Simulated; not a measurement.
# ClH3Se3Zr: single points with varied inputs

Aim: run ClH3Se3Zr under a spread of inputs, and see what each costs and gives.

Computed with an electronic-structure code, Gaussian basis. Level: the settings change from run to run.

## 1. The geometry

An earlier PBE0-D4 in a triple-zeta def2 set relaxation fixed the geometry. Zr takes a core potential in def2 sets; no spin-orbit term is included.

SMILES `[Cl][Zr]([SeH])([SeH])[SeH]`, 8 atoms, charge 0, spin multiplicity 1.

Atoms are counted from 1 here; the program's logs count them from 0.

Bond lengths: Cl1–Zr2 2.323 Å, Zr2–Se3 2.550 Å, Zr2–Se4 2.549 Å, Zr2–Se5 2.559 Å, Se3–H6 1.477 Å, Se4–H7 1.474 Å, Se5–H8 1.475 Å. Angles: Cl1–Zr2–Se3 112.2°, Cl1–Zr2–Se4 111.3°, Cl1–Zr2–Se5 110.5°, Se3–Zr2–Se4 103.6°, Se3–Zr2–Se5 108.6°, Se4–Zr2–Se5 110.4°, Zr2–Se3–H6 87.5°, Zr2–Se4–H7 86.6°, Zr2–Se5–H8 86.0°.

## 2. wB97X-V/ANO-RCC-VTZP

This run has atoms shaken by 0.03 Å.

in.yaml

```yaml
crystal:
  periodic: [false, false, false]
  atoms:
    - {symbol: Cl, position_ang: [-2.799423, -0.613483, 0.512885]}
    - {symbol: Zr, position_ang: [-0.523900, -0.270499, 0.148062]}
    - {symbol: Se, position_ang: [0.333608, 1.815370, 1.373971]}
    - {symbol: Se, position_ang: [0.833040, -2.200780, 1.196965]}
    - {symbol: Se, position_ang: [0.067979, -0.074727, -2.218567]}
    - {symbol: H, position_ang: [-0.684788, 2.535060, 0.689300]}
    - {symbol: H, position_ang: [1.727067, -2.067237, 0.039329]}
    - {symbol: H, position_ang: [1.061442, 0.810478, -1.848640]}
basis:
  gaussian: {orbitals: ANO-RCC-VTZP}
hamiltonian: {xc: {name: wB97X-V}}
```

Started as:

```
> dft run in.yaml --threads 4 --pin off --events-out ev --progress --plain --max-ram 11315MiB
```

The log of the run:

```text
Functional definition: wB97X-V
  name "wB97X-V"
  cite "Mardirossian & Head-Gordon, Phys. Chem. Chem. Phys. 16, 9904 (2014) doi:10.1039/C3CP54374A"
  cite "Becke, J. Chem. Phys. 107, 8554 (1997) doi:10.1063/1.475007"
  cite "Vydrov & Van Voorhis, J. Chem. Phys. 133, 244103 (2010) doi:10.1063/1.3521275"
  parameter omega = 0.3/bohr
  parameter cx = 0.167
  parameter cx1 = 0.603
  parameter cx2 = 1.194
  parameter css0 = 0.556
  parameter css1 = -0.257
  parameter cos0 = 1.219
  parameter cos1 = -1.850
  parameter b = 6.0
  parameter c = 0.01
  exchange = spin_sum(e_x_unif_sr(omega)*poly(b97_u_x, 1 - cx, cx1, cx2)) + cx*exact_x_sr(omega) + exact_x_lr(omega)
  correlation = spin_sum(e_c_pw_same_spin*poly(b97_u_same, css0, css1))
      + integral(e_c_pw_opposite_spin*poly(b97_u_opposite, cos0, cos1)) + vv10(b, c)
2533 factors; their error is unknown
502 factors; integrals over basis functions are off by at most 6.2e-6 eV
mean field evaluation 1: about -308867.8423 eV, gradient 2.6e1 eV
mean field evaluation 2: about -308866.3396 eV, gradient 4.2e1 eV
mean field evaluation 4: about -308870.1830 eV, gradient 1.4e0 eV
mean field evaluation 8: about -308870.1909 eV, gradient 4.7e-2 eV
mean field evaluation 16: about -308870.6585 eV, gradient 1.6e-4 eV
mean field -308870.65847102 eV, -11350.7873387581 hartree, gradient 3.0e-5 eV, S^2 0.000000; 0 other end points of the search recorded, 0 dependent functions left out
reference -308870.65846773 eV, -11350.7873386374 hartree; 81, 81 occupied and 192, 192 virtual orbitals, 2533 factors
Total energy: -308870.65846773 eV, -11350.7873386374 hartree
Relativity: scalar
```

Wall time 56 s (4 threads of Arm Neoverse V2, shared host); peak memory 2.2 GiB.

## 3. r2SCANh/cc-pVTZ-DK

This run has charge +1, multiplicity 2, D3(BJ) with three-body dispersion, the search for lower states set to light.

in.yaml

```yaml
crystal:
  periodic: [false, false, false]
  atoms:
    - {symbol: Cl, position_ang: [-2.798975, -0.604764, 0.517060]}
    - {symbol: Zr, position_ang: [-0.519597, -0.287761, 0.202935]}
    - {symbol: Se, position_ang: [0.340327, 1.786193, 1.412523]}
    - {symbol: Se, position_ang: [0.829582, -2.185648, 1.238628]}
    - {symbol: Se, position_ang: [0.019218, -0.064039, -2.288466]}
    - {symbol: H, position_ang: [-0.701669, 2.553416, 0.700228]}
    - {symbol: H, position_ang: [1.737031, -2.051224, 0.084580]}
    - {symbol: H, position_ang: [1.094091, 0.853827, -1.867489]}
basis:
  gaussian: {orbitals: cc-pVTZ-DK}
total_charge: 1
magnetization: {spin_polarized: true, initial_magnetization: 1}
hamiltonian: {xc: {name: r2SCANh}, dispersion: d3bjatm}
scf: {lower_state_search: light}
```

Same command.

The log of the run, shortened:

```text
Functional definition: r2SCANh
  name "r2SCANh"
  cite "Bursch, Neugebauer, Ehlert & Grimme, J. Chem. Phys. 156, 134105 (2022) doi:10.1063/5.0086040"
  cite "Furness, Kaplan, Ning, Perdew & Sun, J. Phys. Chem. Lett. 11, 8208 (2020) doi:10.1021/acs.jpclett.0c02405"
  cite "Furness, Kaplan, Ning, Perdew & Sun, J. Phys. Chem. Lett. 11, 9248 (2020) doi:10.1021/acs.jpclett.0c03077"
  parent r2scan
[...]
1850 factors; integrals over basis functions are off by at most 5.7e-4 eV
[...]
mean field -308883.20015495 eV, -11351.2482371416 hartree, gradient 2.0e-5 eV, S^2 0.769747; 8 other end points of the search recorded, 0 dependent functions left out
reference -308883.20017219 eV, -11351.2482377750 hartree; 81, 80 occupied and 201, 202 virtual orbitals, 1850 factors
Total energy: -308883.32149585 eV, -11351.2526963375 hartree
Relativity: scalar
```

Wall time 2.9 min (4 threads of Arm Neoverse V2, shared host); peak memory 2.2 GiB.

⟨S²⟩ 0.770.

## 4. RPA/def2-TZVPD

This run has density fitting with def2-universal-jkfit.

in.yaml: that of step 3 with these lines changed.

```diff
@@ -12,6 +12,4 @@
 basis:
-  gaussian: {orbitals: cc-pVTZ-DK}
-total_charge: 1
-magnetization: {spin_polarized: true, initial_magnetization: 1}
-hamiltonian: {xc: {name: r2SCANh}, dispersion: d3bjatm}
-scf: {lower_state_search: light}
+  gaussian: {orbitals: def2-TZVPD, fitting: {mean_field: def2-universal-jkfit}}
+hamiltonian: {xc: {name: PBE0}}
+correlation: {method: rpa}
```

The command is unchanged.

The log of the run, shortened:

```text
Functional definition: PBE0
  name "PBE0"
  cite "Adamo & Barone, J. Chem. Phys. 110, 6158 (1999) doi:10.1063/1.478522"
  cite "Perdew, Burke & Ernzerhof, Phys. Rev. Lett. 77, 3865 (1996) doi:10.1103/PhysRevLett.77.3865"
  parent pbe
[...]
1235 factors; integrals over basis functions are off by at most 9.2e-1 eV
[...]
mean field -209880.03930094 eV, -7712.9491825094 hartree, gradient 3.4e-6 eV, S^2 0.000000; 0 other end points of the search recorded, 0 dependent functions left out
32 core orbitals not correlated: weight in the atoms' cores, before any rotation towards them, 1.000 or more for the frozen orbitals, at most 0.000 for the correlated occupied ones
reference -209731.80622493 eV, -7707.5017174420 hartree; 35, 35 occupied and 217, 217 virtual orbitals, 1235 factors
Total energy: -209781.40554313 eV, -7709.3244587661 hartree
```

Wall time 19 s (4 threads of Arm Neoverse V2, shared host); peak memory 0.99 GiB.

## 5. B2PLYP/def2-mTZVP

Options: charge -1, multiplicity 2, atoms shaken by 0.03 Å.

in.yaml

```yaml
crystal:
  periodic: [false, false, false]
  atoms:
    - {symbol: Cl, position_ang: [-2.822994, -0.597913, 0.538130]}
    - {symbol: Zr, position_ang: [-0.538712, -0.304712, 0.180767]}
    - {symbol: Se, position_ang: [0.359736, 1.736945, 1.425850]}
    - {symbol: Se, position_ang: [0.854017, -2.208279, 1.228783]}
    - {symbol: Se, position_ang: [0.004116, -0.118794, -2.315872]}
    - {symbol: H, position_ang: [-0.693030, 2.550006, 0.640266]}
    - {symbol: H, position_ang: [1.811796, -2.051298, 0.056267]}
    - {symbol: H, position_ang: [1.123628, 0.841166, -1.841510]}
basis:
  gaussian: {orbitals: def2-mTZVP}
total_charge: -1
magnetization: {spin_polarized: true, initial_magnetization: 1}
hamiltonian: {xc: {name: B2PLYP}}
```

Launched as before.

The log of the run, shortened:

```text
Functional definition: B2PLYP
  name "B2PLYP"
  cite "Grimme, J. Chem. Phys. 124, 034108 (2006) doi:10.1063/1.2148954"
  cite "Becke, Phys. Rev. A 38, 3098 (1988) doi:10.1103/PhysRevA.38.3098"
  cite "Lee, Yang & Parr, Phys. Rev. B 37, 785 (1988) doi:10.1103/PhysRevB.37.785"
[...]
1663 factors; integrals over basis functions are off by at most 3.8e-4 eV
[...]
mean field -209858.89635582 eV, -7712.1721936073 hartree, gradient 2.5e-6 eV, S^2 0.753769; 6 other end points of the search recorded, 0 dependent functions left out
32 core orbitals not correlated: weight in the atoms' cores, before any rotation towards them, 1.000 or more for the frozen orbitals, at most 0.000 for the correlated occupied ones
reference -209858.89655594 eV, -7712.1722009618 hartree; 36, 35 occupied and 104, 105 virtual orbitals, 1663 factors
second order -34.63715159 eV of doubles, -0.00000000 eV of singles
Total energy: -209868.24858687 eV, -7712.5158817594 hartree
```

Wall time 47 s (4 threads of Arm Neoverse V2, shared host); peak memory 1.2 GiB.

⟨S²⟩ 0.754.

## 6. wB97X/cc-pVTZ-DK

This run has atoms shaken by 0.15 Å.

in.yaml

```yaml
crystal:
  periodic: [false, false, false]
  atoms:
    - {symbol: Cl, position_ang: [-2.948383, -0.561145, 0.706666]}
    - {symbol: Zr, position_ang: [-0.238214, -0.441085, -0.158224]}
    - {symbol: Se, position_ang: [0.454642, 1.971244, 1.374268]}
    - {symbol: Se, position_ang: [0.778463, -2.275323, 1.302635]}
    - {symbol: Se, position_ang: [0.237635, -0.215351, -2.025119]}
    - {symbol: H, position_ang: [-0.696256, 2.489487, 0.761900]}
    - {symbol: H, position_ang: [1.941862, -1.988116, 0.308660]}
    - {symbol: H, position_ang: [1.039356, 0.748679, -1.725949]}
basis:
  gaussian: {orbitals: cc-pVTZ-DK}
hamiltonian: {xc: {name: wB97X}}
```

Same command.

The log of the run, shortened:

```text
Functional definition: wB97X
  name "wB97X"
  cite "Chai & Head-Gordon, J. Chem. Phys. 128, 084106 (2008) doi:10.1063/1.2834918"
  cite "Becke, J. Chem. Phys. 107, 8554 (1997) doi:10.1063/1.475007"
[...]
  # The coefficients of nought are those of the uniform gas.
[...]
      + exact_x_lr(omega)
[...]
      + integral(e_c_pw_opposite_spin*poly(b97_u_opposite, 1, cos1, cos2, cos3, cos4))
2307 factors; their error is unknown
362 factors; integrals over basis functions are off by at most 4.5e-5 eV
[...]
mean field -308896.00985577 eV, -11351.7189849639 hartree, gradient 4.0e-5 eV, S^2 0.000000; 0 other end points of the search recorded, 0 dependent functions left out
reference -308896.00980396 eV, -11351.7189830602 hartree; 81, 81 occupied and 201, 201 virtual orbitals, 2307 factors
Total energy: -308896.00980396 eV, -11351.7189830602 hartree
Relativity: scalar
```

Wall time 41 s (4 threads of Arm Neoverse V2, shared host); peak memory 1.8 GiB.

## 7. r2SCAN/def2-TZVPD

This run has atoms shaken by 0.15 Å, rVV10 dispersion, the search for lower states set to off.

in.yaml

```yaml
crystal:
  periodic: [false, false, false]
  atoms:
    - {symbol: Cl, position_ang: [-2.297189, -0.558433, 0.601429]}
    - {symbol: Zr, position_ang: [-0.533828, -0.373074, 0.187772]}
    - {symbol: Se, position_ang: [0.454391, 1.870219, 1.688028]}
    - {symbol: Se, position_ang: [0.813070, -2.218029, 1.157899]}
    - {symbol: Se, position_ang: [0.084208, -0.189324, -2.684902]}
    - {symbol: H, position_ang: [-0.522854, 2.652946, 0.697020]}
    - {symbol: H, position_ang: [1.481387, -2.114946, -0.277310]}
    - {symbol: H, position_ang: [0.924118, 0.984576, -1.771844]}
basis:
  gaussian: {orbitals: def2-TZVPD}
hamiltonian: {xc: {name: r2SCAN}, dispersion: rvv10}
scf: {lower_state_search: off}
output: {forces: true}
```

Launched as before.

The log of the run, shortened:

```text
Functional definition: r2SCAN+rVV10
  name "r2SCAN+rVV10"
  cite "Furness, Kaplan, Ning, Perdew & Sun, J. Phys. Chem. Lett. 11, 8208 (2020) doi:10.1021/acs.jpclett.0c02405"
  cite "Furness, Kaplan, Ning, Perdew & Sun, J. Phys. Chem. Lett. 11, 9248 (2020) doi:10.1021/acs.jpclett.0c03077"
  cite "Vydrov & Van Voorhis, J. Chem. Phys. 133, 244103 (2010) doi:10.1063/1.3521275"
  cite "Sabatini, Gorni & de Gironcoli, Phys. Rev. B 87, 041108(R) (2013) doi:10.1103/PhysRevB.87.041108"
  cite "Ning et al., Phys. Rev. B 106, 075422 (2022) doi:10.1103/PhysRevB.106.075422"
  parent "r2scan"
[...]
2023 factors; their error is unknown
[...]
mean field -209895.53987274 eV, -7713.5188180162 hartree, gradient 3.0e-6 eV, S^2 0.000000; 0 other end points of the search recorded, 0 dependent functions left out
[...]
reference -209895.53990248 eV, -7713.5188191094 hartree; 67, 67 occupied and 217, 217 virtual orbitals, 2023 factors
Total energy: -209895.53990248 eV, -7713.5188191094 hartree
Atom 0 at    -2.297189    -0.558433     0.601429 Å, force   -22.420589    -2.484028     5.307027 eV/Å
Atom 1 at    -0.533828    -0.373074     0.187772 Å, force    23.495081     4.517212    -6.679639 eV/Å
Atom 2 at     0.454391     1.870219     1.688028 Å, force    -1.878323    -0.440286    -2.233734 eV/Å
Atom 3 at     0.813070    -2.218029     1.157899 Å, force     0.904187    -0.777915    -1.006190 eV/Å
Atom 4 at     0.084208    -0.189324    -2.684902 Å, force     0.733412     1.735390     3.352653 eV/Å
Atom 5 at    -0.522854     2.652946     0.697020 Å, force     1.133199    -0.802643     1.245659 eV/Å
Atom 6 at     1.481387    -2.114946    -0.277310 Å, force    -0.733920     0.052481     1.484065 eV/Å
Atom 7 at     0.924118     0.984576    -1.771844 Å, force    -1.233047    -1.800213    -1.469841 eV/Å
Dipole moment:    -0.581697    -0.308707     0.172538 e Å
Checks for a lower state left out: stability, starts, cluster_reference, orbital_swaps, neighbouring_geometries, increment
```

Wall time 14 s (4 threads of Arm Neoverse V2, shared host).

Largest force 24.840 eV/Å, dipole 3.27 D.

## 8. r2SCAN50/def2-SVPD

This run has charge +1, multiplicity 2, atoms shaken by 0.08 Å, D3(BJ) with three-body dispersion, relativity set to none.

in.yaml

```yaml
crystal:
  periodic: [false, false, false]
  atoms:
    - {symbol: Cl, position_ang: [-2.792321, -0.547311, 0.593642]}
    - {symbol: Zr, position_ang: [-0.332998, -0.272340, 0.029356]}
    - {symbol: Se, position_ang: [0.335890, 1.808082, 1.349866]}
    - {symbol: Se, position_ang: [0.708741, -2.188958, 1.240844]}
    - {symbol: Se, position_ang: [0.089910, -0.048997, -2.411273]}
    - {symbol: H, position_ang: [-0.854819, 2.570514, 0.706070]}
    - {symbol: H, position_ang: [1.647038, -2.262004, -0.025181]}
    - {symbol: H, position_ang: [1.120498, 0.740425, -1.855568]}
basis:
  gaussian: {orbitals: def2-SVPD}
total_charge: 1
magnetization: {spin_polarized: true, initial_magnetization: 1}
hamiltonian: {xc: {name: r2SCAN50}, dispersion: d3bjatm, pseudopotentials: {relativity: none}}
```

The command is unchanged.

The log of the run, shortened:

```text
Functional definition: r2SCAN50
  name "r2SCAN50"
  cite "Bursch, Neugebauer, Ehlert & Grimme, J. Chem. Phys. 156, 134105 (2022) doi:10.1063/5.0086040"
  cite "Furness, Kaplan, Ning, Perdew & Sun, J. Phys. Chem. Lett. 11, 8208 (2020) doi:10.1021/acs.jpclett.0c02405"
  cite "Furness, Kaplan, Ning, Perdew & Sun, J. Phys. Chem. Lett. 11, 9248 (2020) doi:10.1021/acs.jpclett.0c03077"
  parent r2scan
[...]
1974 factors; integrals over basis functions are off by at most 1.1e-3 eV
[...]
mean field -209865.14307960 eV, -7712.4017564720 hartree, gradient 2.6e-5 eV, S^2 0.766660; 6 other end points of the search recorded, 0 dependent functions left out
reference -209865.14312113 eV, -7712.4017579984 hartree; 67, 66 occupied and 141, 142 virtual orbitals, 1974 factors
Total energy: -209865.30293425 eV, -7712.4076310223 hartree
```

Run time: 82 s. Hardware: 4 threads of Arm Neoverse V2, shared host; peak memory 1.4 GiB.

⟨S²⟩ 0.767.

## 9. All runs side by side

```
               level  charge  multiplicity  geometry  functions  energy (eV)     time
wB97X-V/ANO-RCC-VTZP       0             1    shaken        273  -308870.658     56 s
  r2SCANh/cc-pVTZ-DK       1             2   relaxed        282  -308883.321  2.9 min
      RPA/def2-TZVPD       0             1   relaxed        284  -209781.406     19 s
   B2PLYP/def2-mTZVP      -1             2    shaken        172  -209868.249     47 s
    wB97X/cc-pVTZ-DK       0             1    shaken        282  -308896.010     41 s
   r2SCAN/def2-TZVPD       0             1    shaken        284  -209895.540     14 s
  r2SCAN50/def2-SVPD       1             2    shaken        208  -209865.303     82 s
```

## 10. What came out

| quantity | value |
| --- | --- |
| runs | 7 |
| quickest | r2SCAN/def2-TZVPD, 14 s |
| slowest | r2SCANh/cc-pVTZ-DK, 2.9 min |

In words: The runs differ in state or geometry as well as level, so their energies can't be set against each other. Run time spans a factor of 12, from r2SCAN/def2-TZVPD to r2SCANh/cc-pVTZ-DK. The jobs differ in tasks and options as well as level.
